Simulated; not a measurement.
# La4HfO: one candidate of a structure search

Aim: relax a trial structure of La4HfO and see where it ends.

Method: DFT PBE, scalar-relativistic, plane waves, PAW.

**1. The system as given**

It takes space group F-43m (No. 216, cubic). Conventional cell: a = 8.280 Å, b = 8.280 Å, c = 8.280 Å, α = 90.00°, β = 90.00°, γ = 90.00°. Around Hf (site symmetry -43m) lie 12 La at 3.43 Å and 4 O at 3.59 Å. O (site symmetry -43m) is surrounded by 12 La at 3.43 Å and 4 Hf at 3.59 Å.

Coordinates:

```cif
data_structure
_symmetry_space_group_name_H-M 'F-43m'
_symmetry_Int_Tables_number 216
_cell_length_a 8.2801
_cell_length_b 8.2801
_cell_length_c 8.2801
_cell_angle_alpha 90.000
_cell_angle_beta 90.000
_cell_angle_gamma 90.000
_cell_volume 567.68
loop_
_atom_site_label
_atom_site_type_symbol
_atom_site_symmetry_multiplicity
_atom_site_Wyckoff_symbol
_atom_site_fract_x
_atom_site_fract_y
_atom_site_fract_z
_atom_site_occupancy
La1 La 16 e 0.12532 0.37468 0.12532 1
Hf1 Hf 4 d 0.25000 0.25000 0.75000 1
O1 O 4 a 0.00000 0.00000 0.00000 1
```

A structure generator made this guess: species swapped into a database cell of YbCdCu4 (F-43m, No. 216), with Hf on the Yb sites, O on the Cd sites and La on the Cu sites. Its size is a rough estimate.

**2. The guess as it stands, on a coarse mesh**

File input.yaml:

```yaml
crystal:
  lattice:
    - [0.0, 4.14003128, 4.14003128]
    - [4.14003128, 0.0, 4.14003128]
    - [4.14003128, 4.14003128, 0.0]
  atoms:
    - { symbol: La, position: [0.625318, 0.625318, 0.625318] }
    - { symbol: La, position: [0.625318, 0.625318, 0.124046] }
    - { symbol: La, position: [0.625318, 0.124046, 0.625318] }
    - { symbol: La, position: [0.124046, 0.625318, 0.625318] }
    - { symbol: Hf, position: [0.25, 0.25, 0.25] }
    - { symbol: O, position: [0.0, 0.0, 0.0] }
basis:
  ecutwfc: 420
kpoints:
  mp_grid: { grid: [4, 4, 4] }
hamiltonian:
  xc: pbe
scf:
  occupations: { method: gaussian, width: 0.1 }
  lower_state_search: "off"
output:
  forces: true
  stress: true
  eigenvalues: true
```

The run is started by

```bash
dft run input.yaml --threads 1 --pin off --max-ram 2560MiB --backend cpu --events-out ev --progress --plain --runs-dir out
```

What it wrote, cut to the lines that bear on the results:

```text
Warning: RAYON_NUM_THREADS=1 ignored (pool sized by the plan → 1); use --threads N
[...]
Pseudopotentials: kind: paw
Pseudopotential: La, paw, valence charge 11, recommended cutoff 420 eV (normal), La.paw
Pseudopotential: Hf, paw, valence charge 26, recommended cutoff 420 eV (normal), Hf.paw
Pseudopotential: O, paw, valence charge 6, recommended cutoff 420 eV (normal), O.paw
Functional definition: PBE
[...]
Crystal: 6 atoms, lattice volume = 141.919 Å³
Basis set: ecut = 420 eV, 2733 PW (Γ), exchange–correlation on 80×80×80 points (8 copies of the dense FFT grid, shifted against one another)
Bands: 46, of which v1, the nominal top of the filled ones, is band 38 counted from 1 (37 counted from 0)
Symmetry: 24 space group operations
[...]
SCF converged after 8 iterations
Free energy (F): -41281.065009 eV
[...]
E sigma→0 (E₀):  -41281.044777 eV
Entropy (-TS):   -0.040464 eV (-6.744 meV/atom)
Fermi energy:    15.070494 eV
[...]
--- Forces (eV/Å), atoms counted from 1 ---
  atom   1  La    -0.12490298    -0.12490298    -0.12490298
  atom   2  La     0.12490298     0.12490298    -0.12490298
  atom   3  La     0.12490298    -0.12490298     0.12490298
  atom   4  La    -0.12490298     0.12490298     0.12490298
  atom   5  Hf    -0.00000000    -0.00000000     0.00000000
  atom   6  O      0.00000000     0.00000000    -0.00000000
[...]
--- Stress (GPa, compression-positive) ---
       12.643585       0.000000      -0.000000
        0.000000      12.643585       0.000000
       -0.000000       0.000000      12.643585
  P = ⅓ Tr σ = 12.6436 GPa (126.436 kbar)
--- Band table (eV; the first three rows and the last of 8) ---
[...]
```

Run time: 2.6 s. Hardware: 1 thread of AMD EPYC 9R45 (Zen 5), shared host; peak memory 0.42 GiB.

The probe gives pressure 12.6 GPa, largest force 0.22 eV/Å, gap on this mesh 0.06 eV. A guess like this is first relaxed loosely on the coarse mesh.

(Continued in part 2 of 3.)
